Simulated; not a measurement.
# ZrAlN3: what a guessed cell relaxes into, part 2 of 3

Aim: relax a trial structure of ZrAlN3 and see where it ends.

DFT PBE, scalar-relativistic, plane waves, PAW. Earlier steps stand in the parts before.

### 3 A loose first relaxation

Input file input.yaml:

```yaml
crystal:
  lattice:
    - [2.62561782, 1.51590116, 2.14869403]
    - [-2.62561782, 1.51590116, 2.14869403]
    - [0.0, -3.03180231, 2.14869403]
  atoms:
    - { symbol: Zr, position: [0.488415, 0.488415, 0.488415] }
    - { symbol: Al, position: [0.977189, 0.977189, 0.977189] }
    - { symbol: "N", position: [0.961981, 0.468218, 0.468218] }
    - { symbol: "N", position: [0.468218, 0.961981, 0.468218] }
    - { symbol: "N", position: [0.468218, 0.468218, 0.961981] }
basis:
  ecutwfc: 420
kpoints:
  mp_grid: { grid: [6, 6, 6] }
hamiltonian:
  xc: pbe
scf:
  occupations: { method: gaussian, width: 0.1 }
  lower_state_search: "off"
output:
  forces: true
  stress: true
  eigenvalues: true
relax:
  adjacent_minimum: "off"
  f_tol: 0.04
  max_steps: 70
  cell: { stress_tol: 0.4 }
```

Run with:

```bash
$ dft run input.yaml --threads 1 --pin off --max-ram 2560MiB --backend cpu --events-out ev --progress --plain --runs-dir out
```

Output:

```text
Warning: RAYON_NUM_THREADS=1 ignored (pool sized by the plan → 1); use --threads N
Engine: dft, x86_64-unknown-linux-gnu
Pseudopotentials: kind: paw
Pseudopotential: Zr, paw, valence charge 12, recommended cutoff 420 eV (normal), Zr.paw
Pseudopotential: Al, paw, valence charge 3, recommended cutoff 420 eV (normal), Al.paw
Pseudopotential: N, paw, valence charge 5, recommended cutoff 420 eV (normal), N.paw
Functional definition: PBE
  parameter kappa = 0.804
  parameter beta = 0.06672455060314922
  exchange = pbe_x(kappa = kappa, mu = beta*pi^2/3)
  correlation = pbe_c(beta = beta)
Crystal: 5 atoms, lattice volume = 51.313 Å³
Basis set: ecut = 420 eV, 1021 PW (Γ), exchange–correlation on 50×50×50 points (8 copies of the dense FFT grid, shifted against one another)
Bands: 20, of which v1, the nominal top of the filled ones, is band 15 counted from 1 (14 counted from 0)
Symmetry: 6 space group operations
Space group: R3m (ITA 160), of the structure as read, at distance tolerance 3.7e-5 Å
k-points: 32 of 216 (time reversal used)
Non-local potential: Zr, projectors of the file, l = 0: 3, l = 1: 2, l = 2: 2, l = 3: 2
Non-local potential: Al, projectors of the file, l = 0: 2, l = 1: 2, l = 2: 1
Non-local potential: N, projectors of the file, l = 0: 2, l = 1: 2, l = 2: 1
PAW form: soft (Blöchl's): semilocal exchange-correlation on the pseudo side does not see the compensation charge
PAW one-centre angular grid: Zr, 590 points (default); XC on 64 Gauss nodes
PAW one-centre angular grid: Al, 110 points (default); XC on 64 Gauss nodes
PAW one-centre angular grid: N, 110 points (default); XC on 64 Gauss nodes
Initial density: superposition of atomic densities (neutral atoms: chi_scale 0, normalization atom), corrected by the library's trained network
Initial wavefunctions: pseudopotential atomic-orbital guess
Functional: x = pbe(κ = 0.804, μ = 0.2195149727645171), c = pbe(β = 0.06672455060314922)
SCF iter   1: F=—  HF=-5864.830469 eV  |F-HF|=—  |Δ(HF+E_count)|=         —  Δρ=1.07e-2  dr2=5.41e-2  ethr=1.77e-3  ⟨swp⟩=5.4  Hψ=3177  notcnv=0
preconditioner: auto → Kerker (q_TF=auto, 2.495 Å⁻¹)  [metal: Δε(μ)=0.005 eV  Ē_g=13.780 eV  σ=0.100 eV  W_gap=0.03  n_scr=18 (ndim 8)  ℏωp=27.4 eV  f_vac=0.000  D(μ)=4.94/eV (n_scr^D=80)]
SCF iter   2: F=—  HF=-5864.824336 eV  |F-HF|=—  |Δ(HF+E_count)|=   6.13e-3  Δρ=5.36e-3  dr2=1.53e-2  ethr=1.80e-4  ⟨swp⟩=1.0  Hψ=896  notcnv=0
SCF iter   3: F=—  HF=-5864.820740 eV  |F-HF|=—  |Δ(HF+E_count)|=   3.60e-3  Δρ=1.47e-3  dr2=1.41e-3  ethr=5.10e-5  ⟨swp⟩=2.2  Hψ=1037  notcnv=0
SCF iter   4: F=—  HF=-5864.820450 eV  |F-HF|=—  |Δ(HF+E_count)|=   2.91e-4  Δρ=3.41e-4  dr2=6.61e-5  ethr=4.71e-6  ⟨swp⟩=1.3  Hψ=634  notcnv=0
SCF iter   5: F=—  HF=-5864.820529 eV  |F-HF|=—  |Δ(HF+E_count)|=   7.91e-5  Δρ=8.52e-5  dr2=2.36e-6  ethr=2.20e-7  ⟨swp⟩=2.7  Hψ=1048  notcnv=0
SCF iter   6: F=-5864.820529 eV  HF=-5864.820529 eV  |F-HF|=1.11e-8  |Δ(HF+E_count)|=   1.95e-8  Δρ=1.83e-5  dr2=9.92e-8  ethr=3.33e-10  ⟨swp⟩=5.2  Hψ=3228  notcnv=0
SCF 1 converged in 6 iterations: F = -5864.820529 eV  dr2 = 9.92e-8
relax step   1: F+E_penalty+E_count = -5864.82052869 eV  Δ(F+E_penalty+E_count) = +0.000e0 eV  max|allowed force component| = 6.130e0 eV/Å  Δτ_max = 0.0000 Å  P = +79.016 GPa  Ω = 51.313 Å³  (6 SCF iters, dr2 threshold 1.00e-7 eV, accepted)
Crystal: 5 atoms, lattice volume = 59.196 Å³
Basis set: ecut = 420 eV, 1189 PW (Γ), exchange–correlation on 50×50×50 points (8 copies of the dense FFT grid, shifted against one another)
Initial density: handed on by an earlier stage of this run
Initial wavefunctions: those handed on with the density
SCF iter   1: F=—  HF=-5868.417285 eV  |F-HF|=—  |Δ(HF+E_count)|=         —  Δρ=4.59e-2  dr2=1.71e0  ethr=3.10e-3  ⟨swp⟩=6.4  Hψ=3066  notcnv=0
preconditioner: auto → Kerker (q_TF=auto, 2.436 Å⁻¹)  [metal: Δε(μ)=0.040 eV  Ē_g=12.797 eV  σ=0.100 eV  W_gap=0.22  n_scr=18 (ndim 8)  ℏωp=25.5 eV  f_vac=0.000  D(μ)=2.55/eV (n_scr^D=20)]
SCF iter   2: F=—  HF=-5868.157499 eV  |F-HF|=—  |Δ(HF+E_count)|=   2.60e-1  Δρ=2.02e-2  dr2=3.87e-1  ethr=3.10e-3  ⟨swp⟩=2.0  Hψ=1014  notcnv=0  defer=10
SCF iter   3: F=—  HF=-5868.074515 eV  |F-HF|=—  |Δ(HF+E_count)|=   8.30e-2  Δρ=6.02e-3  dr2=5.46e-2  ethr=1.29e-3  ⟨swp⟩=2.2  Hψ=875  notcnv=0  defer=12
SCF iter   4: F=—  HF=-5868.060463 eV  |F-HF|=—  |Δ(HF+E_count)|=   1.41e-2  Δρ=1.58e-3  dr2=2.48e-3  ethr=1.82e-4  ⟨swp⟩=2.0  Hψ=872  notcnv=0  defer=12
SCF iter   5: F=—  HF=-5868.059685 eV  |F-HF|=—  |Δ(HF+E_count)|=   7.78e-4  Δρ=3.82e-4  dr2=8.38e-5  ethr=8.26e-6  ⟨swp⟩=2.3  Hψ=1051  notcnv=0  defer=12
SCF iter   6: F=—  HF=-5868.060768 eV  |F-HF|=—  |Δ(HF+E_count)|=   1.08e-3  Δρ=9.74e-5  dr2=1.18e-5  ethr=2.79e-7  ⟨swp⟩=2.6  Hψ=1089  notcnv=0  defer=12
SCF iter   7: F=—  HF=-5868.060765 eV  |F-HF|=—  |Δ(HF+E_count)|=   3.23e-6  Δρ=2.44e-5  dr2=6.99e-7  ethr=3.92e-8  ⟨swp⟩=1.6  Hψ=671  notcnv=0  defer=12
SCF iter   8: F=-5868.060765 eV  HF=-5868.060765 eV  |F-HF|=3.03e-9  |Δ(HF+E_count)|=   1.81e-7  Δρ=4.36e-6  dr2=1.30e-8  ethr=1.67e-9  ⟨swp⟩=6.4  Hψ=2663  notcnv=0
SCF 2 converged in 8 iterations: F = -5868.060765 eV  dr2 = 1.30e-8
relax step   2: F+E_penalty+E_count = -5868.06076467 eV  Δ(F+E_penalty+E_count) = -3.240e0 eV  max|allowed force component| = 2.719e0 eV/Å  Δτ_max = 0.0426 Å  P = +36.401 GPa  Ω = 59.196 Å³  energy of the carried Pulay correction = -2.825e-2 eV  (8 SCF iters, dr2 threshold 5.00e-7 eV, accepted)
Crystal: 5 atoms, lattice volume = 67.577 Å³
Basis set: ecut = 420 eV, 1357 PW (Γ), exchange–correlation on 50×50×50 points (8 copies of the dense FFT grid, shifted against one another)
SCF iter   1: F=—  HF=-5869.892081 eV  |F-HF|=—  |Δ(HF+E_count)|=         —  Δρ=3.06e-2  dr2=1.22e0  ethr=3.10e-3  ⟨swp⟩=6.4  Hψ=3112  notcnv=0
preconditioner: auto → Kerker (q_TF=auto, 2.383 Å⁻¹)  [metal: Δε(μ)=0.068 eV  Ē_g=8.149 eV  σ=0.100 eV  W_gap=0.34  n_scr=18 (ndim 8)  ℏωp=21.2 eV  f_vac=0.000  D(μ)=2.23/eV (n_scr^D=18)]
SCF iter   2: F=—  HF=-5869.703680 eV  |F-HF|=—  |Δ(HF+E_count)|=   1.88e-1  Δρ=1.52e-2  dr2=3.87e-1  ethr=3.10e-3  ⟨swp⟩=2.0  Hψ=970  notcnv=0  defer=1
SCF iter   3: F=—  HF=-5869.611138 eV  |F-HF|=—  |Δ(HF+E_count)|=   9.25e-2  Δρ=3.88e-3  dr2=2.62e-2  ethr=1.29e-3  ⟨swp⟩=2.5  Hψ=1025  notcnv=0  defer=4
SCF iter   4: F=—  HF=-5869.604624 eV  |F-HF|=—  |Δ(HF+E_count)|=   6.51e-3  Δρ=9.90e-4  dr2=1.21e-3  ethr=8.74e-5  ⟨swp⟩=1.5  Hψ=872  notcnv=0  defer=3
SCF iter   5: F=—  HF=-5869.604356 eV  |F-HF|=—  |Δ(HF+E_count)|=   2.68e-4  Δρ=2.49e-4  dr2=3.53e-5  ethr=4.05e-6  ⟨swp⟩=2.2  Hψ=853  notcnv=0  defer=3
SCF iter   6: F=—  HF=-5869.604876 eV  |F-HF|=—  |Δ(HF+E_count)|=   5.20e-4  Δρ=4.35e-5  dr2=1.21e-6  ethr=1.18e-7  ⟨swp⟩=2.6  Hψ=1106  notcnv=0  defer=2
SCF iter   7: F=-5869.604876 eV  HF=-5869.604876 eV  |F-HF|=3.26e-8  |Δ(HF+E_count)|=   2.21e-7  Δρ=1.06e-5  dr2=1.25e-7  ethr=1.67e-9  ⟨swp⟩=5.8  Hψ=2837  notcnv=0
SCF 3 converged in 7 iterations: F = -5869.604876 eV  dr2 = 1.25e-7
relax step   3: F+E_penalty+E_count = -5869.60487619 eV  Δ(F+E_penalty+E_count) = -1.544e0 eV  max|allowed force component| = 1.842e0 eV/Å  Δτ_max = 0.1696 Å  P = +5.299 GPa  Ω = 67.577 Å³  energy of the carried Pulay correction = -5.421e-2 eV  (7 SCF iters, dr2 threshold 5.00e-7 eV, accepted)
[... from here on, the SCF cycles and remarks between the steps are left out ...]
relax step   4: F+E_penalty+E_count = -5870.51057172 eV  Δ(F+E_penalty+E_count) = -9.057e-1 eV  max|allowed force component| = 2.941e0 eV/Å  Δτ_max = 0.1960 Å  P = -0.354 GPa  Ω = 69.481 Å³  energy of the carried Pulay correction = -5.961e-2 eV  (7 SCF iters, dr2 threshold 5.00e-7 eV, accepted)
relax step   5: F+E_penalty+E_count = -5871.64237239 eV  Δ(F+E_penalty+E_count) = -1.132e0 eV  max|allowed force component| = 3.157e0 eV/Å  Δτ_max = 0.1954 Å  P = -1.456 GPa  Ω = 70.415 Å³  energy of the carried Pulay correction = -6.221e-2 eV  (7 SCF iters, dr2 threshold 5.00e-7 eV, accepted)
relax step   6: F+E_penalty+E_count = -5872.37081519 eV  Δ(F+E_penalty+E_count) = -7.284e-1 eV  max|allowed force component| = 1.771e0 eV/Å  Δτ_max = 0.1997 Å  P = +2.987 GPa  Ω = 71.901 Å³  energy of the carried Pulay correction = -6.625e-2 eV  (6 SCF iters, dr2 threshold 5.00e-7 eV, accepted)
relax step   7: F+E_penalty+E_count = -5872.56374445 eV  Δ(F+E_penalty+E_count) = -1.929e-1 eV  max|allowed force component| = 1.118e0 eV/Å  Δτ_max = 0.0930 Å  P = +2.342 GPa  Ω = 73.806 Å³  energy of the carried Pulay correction = -7.130e-2 eV  (6 SCF iters, dr2 threshold 5.00e-7 eV, accepted)
relax step   8: F+E_penalty+E_count = -5872.57918879 eV  Δ(F+E_penalty+E_count) = -1.544e-2 eV  max|allowed force component| = 3.756e-1 eV/Å  Δτ_max = 0.0523 Å  P = -2.751 GPa  Ω = 76.233 Å³  energy of the carried Pulay correction = -7.751e-2 eV  (6 SCF iters, dr2 threshold 5.00e-7 eV, accepted)
relax step   9: F+E_penalty+E_count = -5872.61327395 eV  Δ(F+E_penalty+E_count) = -3.409e-2 eV  max|allowed force component| = 2.277e-1 eV/Å  Δτ_max = 0.0262 Å  P = -0.993 GPa  Ω = 75.803 Å³  energy of the carried Pulay correction = -7.643e-2 eV  (5 SCF iters, dr2 threshold 5.00e-7 eV, accepted)
relax step  10: F+E_penalty+E_count = -5872.61570695 eV  Δ(F+E_penalty+E_count) = -2.433e-3 eV  max|allowed force component| = 1.818e-1 eV/Å  Δτ_max = 0.0102 Å  P = +0.151 GPa  Ω = 75.621 Å³  energy of the carried Pulay correction = -7.597e-2 eV  (5 SCF iters, dr2 threshold 5.00e-7 eV, accepted)
relax step  11: F+E_penalty+E_count = -5872.61710030 eV  Δ(F+E_penalty+E_count) = -1.393e-3 eV  max|allowed force component| = 3.818e-2 eV/Å  Δτ_max = 0.0116 Å  P = +0.110 GPa  Ω = 75.424 Å³  energy of the carried Pulay correction = -7.547e-2 eV  (5 SCF iters, dr2 threshold 5.00e-7 eV, accepted)
relax step  12: F+E_penalty+E_count = -5872.61754185 eV  Δ(F+E_penalty+E_count) = -4.415e-4 eV  max|allowed force component| = 6.305e-3 eV/Å  Δτ_max = 0.0045 Å  P = +0.027 GPa  Ω = 75.445 Å³  energy of the carried Pulay correction = -7.552e-2 eV  (5 SCF iters, dr2 threshold 5.00e-7 eV, accepted)
relax step  13: F+E_penalty+E_count = -5873.04256661 eV  Δ(F+E_penalty+E_count) = -4.250e-1 eV  max|allowed force component| = 9.249e-2 eV/Å  Δτ_max = 0.0000 Å  P = +5.391 GPa  Ω = 75.445 Å³  stress off target by 6.82e0 GPa  SCF on the basis re-selected at this cell (its energy is not comparable with the rows above)  (7 SCF iters)
relax step  14: F+E_penalty+E_count = -5873.13012510 eV  Δ(F+E_penalty+E_count) = -8.756e-2 eV  max|allowed force component| = 1.306e-1 eV/Å  Δτ_max = 0.0492 Å  P = +1.932 GPa  Ω = 78.806 Å³  energy of the carried Pulay correction = -9.423e-3 eV  (6 SCF iters, dr2 threshold 5.00e-7 eV, accepted)
relax step  15: F+E_penalty+E_count = -5873.14788283 eV  Δ(F+E_penalty+E_count) = -1.776e-2 eV  max|allowed force component| = 2.124e-1 eV/Å  Δτ_max = 0.0446 Å  P = +0.040 GPa  Ω = 81.414 Å³  energy of the carried Pulay correction = -1.902e-2 eV  (5 SCF iters, dr2 threshold 5.00e-7 eV, accepted)
relax step  16: F+E_penalty+E_count = -5873.14769872 eV  Δ(F+E_penalty+E_count) = +1.841e-4 eV  max|allowed force component| = 1.009e-1 eV/Å  Δτ_max = 0.0120 Å  P = +0.265 GPa  Ω = 81.798 Å³  energy of the carried Pulay correction = -2.063e-2 eV  (5 SCF iters, dr2 threshold 5.00e-7 eV, accepted)
relax step  17: F+E_penalty+E_count = -5873.14850051 eV  Δ(F+E_penalty+E_count) = -8.018e-4 eV  max|allowed force component| = 1.707e-2 eV/Å  Δτ_max = 0.0051 Å  P = -0.028 GPa  Ω = 81.828 Å³  energy of the carried Pulay correction = -2.075e-2 eV  (4 SCF iters, dr2 threshold 5.00e-7 eV, accepted)
iter 1 solved again at ethr=1.95e-7 eV; its pass at ethr=3.10e-3 eV (dr2=5.86e-5 eV) is discarded
SCF iter   1: F=—  HF=-5873.175637 eV  |F-HF|=—  |Δ(HF+E_count)|=         —  Δρ=6.49e-4  dr2=5.98e-5  ethr=1.95e-7  ⟨swp⟩=3.0  Hψ=4651  notcnv=0
preconditioner: auto → LDOS  [metal: Δε(μ)=0.025 eV  Ē_g=8.407 eV  σ=0.100 eV  W_gap=0.14  n_scr=18 (ndim 8)  ℏωp=19.3 eV  f_vac=0.068  D(μ)=2.80/eV (n_scr^D=20)  β→1.0]
SCF iter   2: F=—  HF=-5873.176055 eV  |F-HF|=—  |Δ(HF+E_count)|=   4.18e-4  Δρ=1.72e-4  dr2=1.93e-5  ethr=1.95e-7  ⟨swp⟩=2.0  Hψ=993  notcnv=0
SCF iter   3: F=—  HF=-5873.176051 eV  |F-HF|=—  |Δ(HF+E_count)|=   3.73e-6  Δρ=3.32e-5  dr2=6.45e-7  ethr=6.42e-8  ⟨swp⟩=2.0  Hψ=992  notcnv=0
SCF iter   4: F=—  HF=-5873.176053 eV  |F-HF|=—  |Δ(HF+E_count)|=   1.25e-6  Δρ=9.69e-6  dr2=7.55e-8  ethr=2.15e-9  ⟨swp⟩=2.0  Hψ=1087  notcnv=0
SCF iter   5: F=—  HF=-5873.176053 eV  |F-HF|=—  |Δ(HF+E_count)|=   1.43e-8  Δρ=2.68e-6  dr2=5.21e-9  ethr=2.52e-10  ⟨swp⟩=2.0  Hψ=1049  notcnv=0
SCF iter   6: F=-5873.176053 eV  HF=-5873.176053 eV  |F-HF|=6.64e-11  |Δ(HF+E_count)|=  9.64e-11  Δρ=6.70e-7  dr2=2.31e-10  ethr=1.07e-11  ⟨swp⟩=4.0  Hψ=2028  notcnv=0
SCF 18 converged in 6 iterations: F = -5873.176053 eV  dr2 = 2.31e-10
relax step  18: F+E_penalty+E_count = -5873.17605253 eV  Δ(F+E_penalty+E_count) = -2.755e-2 eV  max|allowed force component| = 2.092e-2 eV/Å  Δτ_max = 0.0000 Å  P = +0.094 GPa  Ω = 81.828 Å³  stress off target by 3.94e-1 GPa  SCF on the basis re-selected at this cell (its energy is not comparable with the rows above)  (6 SCF iters)
basis re-selected at this cell: Δ(F+E_penalty+E_count) = -2.755e-2 eV, ΔP = +0.123 GPa vs the last step (what re-selecting the basis moved, of the pressure what is left beyond the Pulay correction that the steps carried, after the strain that the cell walked since its last selection, with what the two solves' SCF thresholds leave and, on support functions, any second-order correction that the steps lacked; it is no measure of the basis error at this ecutwfc). This SCF's stress stands 3.94e-1 GPa from its target on what of the cell is left free (relax.cell.stress_tol is 4.00e-1 GPa) and its largest allowed force component is 2.09e-2 eV/Å (relax.f_tol is 4.00e-2 eV/Å): within both
SCF converged after 6 iterations
Free energy (F): -5873.176053 eV
Harris-Foulkes:  -5873.176053 eV  (|F-HF|=6.64e-11)
Internal energy: -5873.162084 eV  (E = F + TS)
E sigma→0 (E₀):  -5873.169068 eV
Entropy (-TS):   -0.013969 eV (-2.794 meV/atom)
Fermi energy:    5.157818 eV
--- Per-component energies (eV) ---
  E_band       = -199.198773
  E_kinetic    = 740.607751
  E_local      = -1950.250191  (includes V_loc(G=0)·N_el)
  E_nonlocal   = 226.029925
  E_hartree    = 684.083476
  E_xc         = -379.226552
  E_vxc        = -445.353716  (∫ρ·V_xc dr)
  E_paw        = -3800.836790  (= ΣΔE_a)
  E_vpaw       = -138.399960  (= ΣTr[D̂ρ^β])
  E_aug_tail   = 0.000292  (compensation charges beyond the density's cutoff)
  E_ewald      = -1393.569995
  E_smearing   = -0.013969  (= −TS)
  E_closure    = 0.000000  (closes the sum)
  Σ components = -5873.176053   (vs F -5873.176053, Δ=0.00e0)
--- Forces (eV/Å), atoms counted from 1 ---
  atom   1  Zr    -0.00000000    -0.00000000    -0.00558818
  atom   2  Al    -0.00000000     0.00000000     0.00423818
  atom   3  N     -0.01811600    -0.01045928     0.00044664
  atom   4  N      0.01811600    -0.01045928     0.00044664
  atom   5  N      0.00000000     0.02091856     0.00044664
  max |Σ_I F_I| component: 1.01e-5 eV/Å
--- Stress (GPa, compression-positive) ---
       -0.055294      -0.000000      -0.000000
       -0.000000      -0.055294       0.000000
       -0.000000       0.000000       0.393723
  P = ⅓ Tr σ = 0.0944 GPa (0.944 kbar)
--- Band table (eV; the first three rows and the last of 32) ---
  k-point 0: bands = ["-42.1839", "-20.3426", "-20.3233", "-20.3233", "-8.6748", "-7.0526", "-7.0526", "1.7220", "3.2662", "3.2662", "3.5964", "3.6373", "3.6373", "5.1597", "5.1597", "5.6475", "6.3668", "9.4249", "9.4249", "10.3696"]
  k-point 1: bands = ["-42.1836", "-20.3560", "-20.3289", "-20.3225", "-8.5769", "-7.0444", "-7.0073", "1.5713", "3.0977", "3.2162", "3.3246", "3.5308", "3.8857", "4.9100", "5.1092", "5.5712", "6.8311", "9.2176", "9.8097", "10.2068"]
  k-point 2: bands = ["-42.1830", "-20.3932", "-20.3296", "-20.3209", "-8.3817", "-7.0277", "-6.9065", "1.3622", "2.9053", "2.9905", "3.1040", "3.3435", "3.7505", "4.6397", "4.9720", "5.5116", "7.5677", "9.2386", "10.2583", "10.5972"]
  k-point 31: bands = ["-42.1804", "-20.4255", "-20.3869", "-20.3869", "-7.6390", "-6.5775", "-6.5775", "0.9323", "1.5893", "1.8271", "1.8271", "2.7749", "2.7749", "5.3075", "5.3075", "6.3400", "6.9836", "10.3855", "10.8547", "10.8547"]
--- Relaxed structure (16 steps of the walk, 16 accepted, 2 SCFs on fresh bases) ---
  F+E_penalty+E_count = -5873.17605253 eV   max|allowed force component| = 2.092e-2 eV/Å   (the final SCF, on the basis selected at the relaxed cell)
  cell:  # Å, volume = 81.8283 Å³
    - [2.954659063579689, 1.7058732078201062, 2.7058141265238143]
    - [-2.954659063579689, 1.7058732078201062, 2.7058141265238143]
    - [-2.022901827156938e-33, -3.4117464093437966, 2.7058141304933727]
  atoms:
    - { symbol: Zr, position: [0.4724363990496427, 0.4724363990496427, 0.47243639904964263] }
    - { symbol: Al, position: [1.1325542380285918, 1.1325542380285918, 1.1325542380285918] }
    - { symbol: N, position: [0.9498208831107022, 0.40460473990553175, 0.4046047399055316] }
    - { symbol: N, position: [0.40460473990553175, 0.9498208831107022, 0.4046047399055316] }
    - { symbol: N, position: [0.4046047399055317, 0.4046047399055317, 0.9498208831107022] }
```

Wall time 85 s (1 thread of Intel Xeon at 2.70GHz, shared host); peak memory 0.42 GiB.

The steps of the relaxation:

```
step  energy from step 1 (eV/cell)  largest force component (eV/Å)  pressure (GPa)  volume (Å³)
   1                        0.0000                          6.1296           79.02        51.31
   2                       -3.2402                          2.7190           36.40        59.20
   3                       -4.7843                          1.8418            5.30        67.58
   4                       -5.6900                          2.9411           -0.35        69.48
   5                       -6.8218                          3.1569           -1.46        70.42
   6                       -7.5503                          1.7707            2.99        71.90
   7                       -7.7432                          1.1178            2.34        73.81
   8                       -7.7587                          0.3756           -2.75        76.23
   9                       -7.7927                          0.2277           -0.99        75.80
  10                       -7.7952                          0.1818            0.15        75.62
  11                       -7.7966                          0.0382            0.11        75.42
  12                       -7.7970                          0.0063            0.03        75.45
  13                       -8.2220                          0.0925            5.39        75.45
  14                       -8.3096                          0.1306            1.93        78.81
  15                       -8.3274                          0.2124            0.04        81.41
  16                       -8.3272                          0.1009            0.27        81.80
  17                       -8.3280                          0.0171           -0.03        81.83
  18                       -8.3555                          0.0209            0.09        81.83
```

Step 1 is the start. Steps 13, 18 each repeat the geometry before them on a plane-wave basis chosen anew, so the energy can jump there without any move.

Lengths and angles in the start's conventional setting:

|  | before | after | change |
| --- | --- | --- | --- |
| a (Å) | 5.251 | 5.909 | +12.5 % |
| b (Å) | 5.251 | 5.909 | +12.5 % |
| c (Å) | 6.446 | 8.117 | +25.9 % |
| volume (Å³/atom) | 10.26 | 16.37 | +59.5 % |
| shortest distance (Å) | 1.763 | 1.834 | +4.0 % |
| space group (0.01 Å) | R3m | R3m | same |

Forces and stress were held to the start's 6 operations: a distortion of lower symmetry was not tested.

### 4 Spin check on a coarse mesh

Input file input.yaml:

```yaml
crystal:
  lattice:
    - [2.9546590636, 1.7058732057, 2.7058141278]
    - [-2.9546590636, 1.7058732057, 2.7058141278]
    - [0.0, -3.4117464114, 2.7058141278]
  atoms:
    - { symbol: Zr, position: [0.472436399, 0.472436399, 0.472436399], spin: 1.0 }
    - { symbol: Al, position: [0.132554238, 0.132554238, 0.132554238] }
    - { symbol: "N", position: [0.9498208831, 0.4046047399, 0.4046047399] }
    - { symbol: "N", position: [0.4046047399, 0.9498208831, 0.4046047399] }
    - { symbol: "N", position: [0.4046047399, 0.4046047399, 0.9498208831] }
basis:
  ecutwfc: 420
kpoints:
  mp_grid: { grid: [6, 6, 6] }
hamiltonian:
  xc: pbe
scf:
  occupations: { method: gaussian, width: 0.1 }
  lower_state_search: "off"
output:
  forces: true
  stress: true
  eigenvalues: true
  populations: true
magnetization:
  spin_polarized: true
```

Run with:

```bash
$ dft run input.yaml --threads 1 --pin off --max-ram 2560MiB --backend cpu --events-out ev --progress --plain --runs-dir out
```

Output, shortened:

```text
[...]
SCF converged after 18 iterations
Magnetization: -0.0000 μB (15.0000 up, 15.0000 down)
Absolute magnetization: 0.0000 μB (∫|ρ↑−ρ↓|, with the PAW one-centre terms)
Spin contamination: 0.0000 ħ² per cell (⟨S²⟩ above its minimum at these occupations)
[...]
--- Löwdin populations: 5 sites ---
  site symbol       q [e]    m [muB]
     0     Zr     10.7869     0.0000
     1     Al      1.9641     0.0000
     2      N      5.6913    -0.0000
     3      N      5.6913    -0.0000
     4      N      5.6913    -0.0000
  spilling = 0.005837 (of n_electrons = 30.000000)
```

Run time: 30 s. Hardware: 1 thread of Intel Xeon at 2.70GHz, shared host; peak memory 0.4 GiB.

Site by site:

```
atom  Löwdin electrons
 Zr1             10.79
 Al2              1.96
  N3              5.69
  N4              5.69
  N5              5.69
```

The Löwdin counts miss 0.17 of the 30 electrons, which the atomic orbitals do not span, so they are no charges.

The same cell is solved with trial moments on Zr. The largest site moment that stays is 0.00 μB and the cell's total 0.00 μB. The workflow keeps spin only above 0.25 μB on a site, so the next run goes without spin.

(Continued in part 3 of 3.)
